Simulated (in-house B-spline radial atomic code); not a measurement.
# Bk⁴³⁺: ionisation energy by several methods

Aim: the ionisation energy of Bk⁴³⁺ by several methods, each as the difference of two self-consistent energies (Bk⁴³⁺ and the next ion, [Kr] 4d10 4f7).

Program: in-house B-spline radial atomic code version 1. Level of theory: scalar-relativistic (X2C), several functionals, spin-polarised; spherical all-electron atom at the radial basis limit. These are calculated values, not measurements, unless marked.

## (1) The atom as given

```
element       : berkelium (Z = 97)
charge        : +43
electrons     : 54
configuration : [Kr] 4d10 4f8
nucleus       : Fermi, rms radius 5.815 fm
```

The outer shells:

[Kr] 4d10 4f8
```
[Kr] core
4d [↑↓][↑↓][↑↓][↑↓][↑↓]
4f [↑↓][↑ ][↑ ][↑ ][↑ ][↑ ][↑ ]
```

Where spins are not typed, each open shell is filled with up spins first.

## (2) LDA (PW92)

Settings of the run:

```ini
Z = 97
electrons = 54.0
configuration = [Kr] 4d10 4f8
hamiltonian = x2c
method = lda,pw
spin_polarised = True
nucleus = fermi
rms_radius = 5.815319278795736
mass_number = 247
atomic_mass = 247.070305889
speed_of_light = 137.035999084
```

From the run's result record (rounded, not every field):

```text
{
  "status": "converged",
  "scf [iteration, energy, orbital gradient]": [
    [1, -30828.4235396, 5.77],
    [2, -30959.2157099, 2.11],
    [3, -30974.1357061, 0.732],
    [4, -30975.8946588, 0.248],
    [5, -30976.0839482, 0.0825],
    [6, -30976.1109605, 0.00248],
    [7, -30976.1109759, 1.32e-05],
    [8, -30976.1109759, 4.87e-07]
  ],
  "energy [hartree]": {"total": -30976.1109759, "kinetic": 39347.5457813, "nuclear": -77645.7255319, "coulomb": 7769.84302417, "xc": -447.774249451},
  "orbitals [hartree, bohr; first row names the columns]": [
    ["name", "occ", "eps", "<r>", "<r^2>", "<1/r>", "r_max"],
    ["1s up", 1.0, -4890.3147, 0.011634, 0.00019782, 158.9, 0.0062606],
    ["1s down", 1.0, -4890.3157, 0.011634, 0.00019782, 158.9, 0.0062606],
    ["2s up", 1.0, -984.83336, 0.05178, 0.003254, 38.379, 0.044231],
    ["2s down", 1.0, -984.81115, 0.051777, 0.0032536, 38.381, 0.04423],
    ["2p up", 3.0, -822.25764, 0.049049, 0.0029703, 26.647, 0.037601],
    ["2p down", 3.0, -822.23746, 0.049046, 0.0029698, 26.648, 0.0376],
    ["3s up", 1.0, -299.58888, 0.13542, 0.021152, 13.445, 0.12632],
    ["3s down", 1.0, -299.22987, 0.13533, 0.021123, 13.459, 0.12626],
    ["3p up", 3.0, -254.68953, 0.13998, 0.022852, 10.391, 0.12942],
    ["3p down", 3.0, -254.31068, 0.13986, 0.022814, 10.402, 0.12933],
    ["3d up", 5.0, -215.80794, 0.12867, 0.019325, 9.2957, 0.10634],
    ["3d down", 5.0, -215.50217, 0.12852, 0.019279, 9.3054, 0.10625],
    ["4s up", 1.0, -120.94984, 0.28486, 0.091657, 5.858, 0.27623],
    ["4s down", 1.0, -120.45608, 0.28516, 0.091848, 5.8467, 0.27633],
    ["4p up", 3.0, -105.51128, 0.30363, 0.10467, 4.7973, 0.29394],
    ["4p down", 3.0, -105.05336, 0.30406, 0.10495, 4.7869, 0.29411],
    ["4d up", 5.0, -90.527716, 0.30911, 0.10953, 4.3078, 0.29421],
    ["4d down", 5.0, -90.077735, 0.30971, 0.10994, 4.2969, 0.29447],
    ["4f up", 7.0, -76.50399, 0.28977, 0.09578, 4.0016, 0.24569],
    ["4f down", 1.0, -75.977463, 0.29055, 0.096358, 3.9936, 0.24609]
  ],
  "sum_r [bohr^k]": {"-1": 852.2082, "1": 10.62349, "2": 3.073532},
  "ionisation_energy [hartree]": 77.3560101
}
```

It took 0.55 s on 1 thread, shared host.

The run also solves the next ion with the same method; the record keeps the difference, ionisation_energy.

## (3) exchange-only LDA

Settings: those of step 2 with these lines changed.

```diff
@@ -4,3 +4,3 @@
 hamiltonian = x2c
-method = lda,pw
+method = lda,
 spin_polarised = True
```

Result record:

```text
{
  "status": "converged",
  "iterations": 8,
  "energy [hartree]": {"total": -30969.256697, "kinetic": 39345.7587824, "nuclear": -77643.3473562, "coulomb": 7769.22639832, "xc": -440.894521602},
  "orbitals [hartree, bohr; first row names the columns]": [
    ["name", "occ", "eps", "<r>"],
    ["1s up", 1.0, -4890.1433, 0.011634],
    ["1s down", 1.0, -4890.1443, 0.011634],
    ["2s up", 1.0, -984.68842, 0.05178],
    ["2s down", 1.0, -984.66583, 0.051777],
    ["2p up", 3.0, -822.11279, 0.04905],
    ["2p down", 3.0, -822.09229, 0.049046],
    ["3s up", 1.0, -299.46529, 0.13543],
    ["3s down", 1.0, -299.09408, 0.13533],
    ["3p up", 3.0, -254.56707, 0.13999],
    ["3p down", 3.0, -254.17502, 0.13986],
    ["3d up", 5.0, -215.68349, 0.12868],
    ["3d down", 5.0, -215.36742, 0.12852],
    ["4s up", 1.0, -120.84426, 0.28488],
    ["4s down", 1.0, -120.32601, 0.28519],
    ["4p up", 3.0, -105.4071, 0.30366],
    ["4p down", 3.0, -104.92528, 0.30409],
    ["4d up", 5.0, -90.424477, 0.30916],
    ["4d down", 5.0, -89.950636, 0.30977],
    ["4f up", 7.0, -76.400852, 0.28983],
    ["4f down", 1.0, -75.848903, 0.29062]
  ],
  "sum_r [bohr^k]": {"-1": 852.1832, "1": 10.62479, "2": 3.074453},
  "ionisation_energy [hartree]": 77.2257135
}
```

It took 0.34 s on 1 thread, shared host.

## (4) RPBE, a GGA

Settings: those of step 3 with these lines changed.

```diff
@@ -4,3 +4,3 @@
 hamiltonian = x2c
-method = lda,
+method = rpbe,pbe
 spin_polarised = True
```

Result record:

```text
{
  "status": "converged",
  "iterations": 8,
  "energy [hartree]": {"total": -30996.6549034, "kinetic": 39401.2492459, "nuclear": -77700.8040125, "coulomb": 7771.43266347, "xc": -468.532800309},
  "orbitals [hartree, bohr; first row names the columns]": [
    ["name", "occ", "eps", "<r>"],
    ["1s up", 1.0, -4894.8691, 0.011622],
    ["1s down", 1.0, -4894.8701, 0.011622],
    ["2s up", 1.0, -985.66163, 0.051737],
    ["2s down", 1.0, -985.64893, 0.051735],
    ["2p up", 3.0, -822.3757, 0.049039],
    ["2p down", 3.0, -822.36391, 0.049037],
    ["3s up", 1.0, -299.81802, 0.13531],
    ["3s down", 1.0, -299.46245, 0.1352],
    ["3p up", 3.0, -254.72264, 0.13993],
    ["3p down", 3.0, -254.34105, 0.13979],
    ["3d up", 5.0, -215.79257, 0.12866],
    ["3d down", 5.0, -215.49397, 0.12848],
    ["4s up", 1.0, -121.06622, 0.2847],
    ["4s down", 1.0, -120.56293, 0.28505],
    ["4p up", 3.0, -105.57066, 0.30348],
    ["4p down", 3.0, -105.1088, 0.30394],
    ["4d up", 5.0, -90.552733, 0.30901],
    ["4d down", 5.0, -90.094303, 0.30968],
    ["4f up", 7.0, -76.502143, 0.2898],
    ["4f down", 1.0, -75.950952, 0.2907]
  ],
  "sum_r [bohr^k]": {"-1": 852.9381, "1": 10.62107, "2": 3.07177},
  "ionisation_energy [hartree]": 77.3267135
}
```

Run time: 0.37 s. Hardware: 1 thread, shared host.

## (5) SCAN, a meta-GGA

Settings: those of step 4 with these lines changed.

```diff
@@ -4,3 +4,3 @@
 hamiltonian = x2c
-method = rpbe,pbe
+method = scan,scan
 spin_polarised = True
```

Result record:

```text
{
  "status": "converged",
  "iterations": 7,
  "energy [hartree]": {"total": -30995.4437016, "kinetic": 39388.948097, "nuclear": -77688.5711554, "coulomb": 7771.52253333, "xc": -467.343176497},
  "orbitals [hartree, bohr; first row names the columns]": [
    ["name", "occ", "eps", "<r>"],
    ["1s up", 1.0, -4899.2118, 0.011624],
    ["1s down", 1.0, -4899.2131, 0.011624],
    ["2s up", 1.0, -987.76653, 0.051722],
    ["2s down", 1.0, -987.74108, 0.05172],
    ["2p up", 3.0, -824.01975, 0.049036],
    ["2p down", 3.0, -823.99643, 0.049033],
    ["3s up", 1.0, -300.95461, 0.13523],
    ["3s down", 1.0, -300.58902, 0.13509],
    ["3p up", 3.0, -255.57842, 0.13989],
    ["3p down", 3.0, -255.15801, 0.13971],
    ["3d up", 5.0, -216.31471, 0.12872],
    ["3d down", 5.0, -215.95262, 0.12852],
    ["4s up", 1.0, -121.70257, 0.28476],
    ["4s down", 1.0, -121.06182, 0.28527],
    ["4p up", 3.0, -106.07219, 0.30326],
    ["4p down", 3.0, -105.47816, 0.30393],
    ["4d up", 5.0, -90.828667, 0.30884],
    ["4d down", 5.0, -90.222873, 0.30975],
    ["4f up", 7.0, -76.60083, 0.28974],
    ["4f down", 1.0, -75.868956, 0.29085]
  ],
  "sum_r [bohr^k]": {"-1": 852.7478, "1": 10.6198, "2": 3.0702},
  "ionisation_energy [hartree]": 77.2253641
}
```

Run time: 0.62 s. Hardware: 1 thread, shared host.

Meta-GGA runs start from a PBE run whose iterations are not counted.

## (6) OLYP, a GGA

Settings: those of step 5 with these lines changed.

```diff
@@ -4,3 +4,3 @@
 hamiltonian = x2c
-method = scan,scan
+method = optx,lyp
 spin_polarised = True
```

Result record:

```text
{
  "status": "converged",
  "iterations": 8,
  "energy [hartree]": {"total": -31003.4485887, "kinetic": 39403.9867202, "nuclear": -77707.6331947, "coulomb": 7775.67365429, "xc": -475.475768492},
  "orbitals [hartree, bohr; first row names the columns]": [
    ["name", "occ", "eps", "<r>"],
    ["1s up", 1.0, -4894.0276, 0.011625],
    ["1s down", 1.0, -4894.0288, 0.011625],
    ["2s up", 1.0, -985.99413, 0.051742],
    ["2s down", 1.0, -985.97482, 0.05174],
    ["2p up", 3.0, -822.84995, 0.049039],
    ["2p down", 3.0, -822.83263, 0.049036],
    ["3s up", 1.0, -300.05319, 0.13532],
    ["3s down", 1.0, -299.67218, 0.13519],
    ["3p up", 3.0, -254.99224, 0.13992],
    ["3p down", 3.0, -254.58337, 0.13977],
    ["3d up", 5.0, -216.10337, 0.12861],
    ["3d down", 5.0, -215.7804, 0.12843],
    ["4s up", 1.0, -121.21017, 0.28459],
    ["4s down", 1.0, -120.68012, 0.28493],
    ["4p up", 3.0, -105.71557, 0.3033],
    ["4p down", 3.0, -105.22682, 0.30375],
    ["4d up", 5.0, -90.710355, 0.30869],
    ["4d down", 5.0, -90.2227, 0.30935],
    ["4f up", 7.0, -76.668061, 0.28938],
    ["4f down", 1.0, -76.081766, 0.2903]
  ],
  "sum_r [bohr^k]": {"-1": 852.9836, "1": 10.61258, "2": 3.066077},
  "ionisation_energy [hartree]": 77.4559593
}
```

It took 0.37 s on 1 thread, shared host.

## (7) Results

| method | rung | total energy (hartree) | ΔSCF (eV) | −ε highest (eV) | ΔSCF less tabulated (eV) |
| --- | --- | --- | --- | --- | --- |
| LDA (PW92) | LDA | -30976.1110 | 2104.96 | 2067.45 (4f down) | +54.96 |
| exchange-only LDA | LDA | -30969.2567 | 2101.42 | 2063.95 (4f down) | +51.42 |
| RPBE | GGA | -30996.6549 | 2104.17 | 2066.73 (4f down) | +54.17 |
| OLYP | GGA | -31003.4486 | 2107.68 | 2070.29 (4f down) | +57.68 |
| SCAN | meta-GGA | -30995.4437 | 2101.41 | 2064.50 (4f down) | +51.41 |

Tables give 2050 ± 100 eV (tabulated theoretical; NIST Atomic Spectra Database) for the ionisation energy. SCAN misses by +51.41 eV, the least, and OLYP by +57.68 eV (2.8 %), the most. Mean absolute error by rung (exchange-only levels left out): LDA 54.96 eV, GGA 55.93 eV, meta-GGA 51.41 eV. The table's own uncertainty is as large as these misses, so the order means little. All methods miss on the same side by much the same amount, which points to something that they share. Relativistic terms that these runs lack can be as large as the gaps between close methods, so the nearest may be so by luck. Spin-orbit coupling is left out. Open shells are averaged (over orientations, and over spins where the run is restricted), while tables refer to the lowest levels.

Members of this set that are not shown: 2 used exact exchange with fractional occupations of an open shell, which is unsound here.

Cost against accuracy (CPU time on one thread of a shared host; * marks runs that also wrote radial tables):

| method | CPU time | miss (eV) |
| --- | --- | --- |
| exchange-only LDA | 0.34 s | +51.42 |
| RPBE | 0.37 s | +54.17 |
| OLYP | 0.37 s | +57.68 |
| LDA (PW92) | 0.55 s | +54.96 |
| SCAN | 0.62 s | +51.41 |
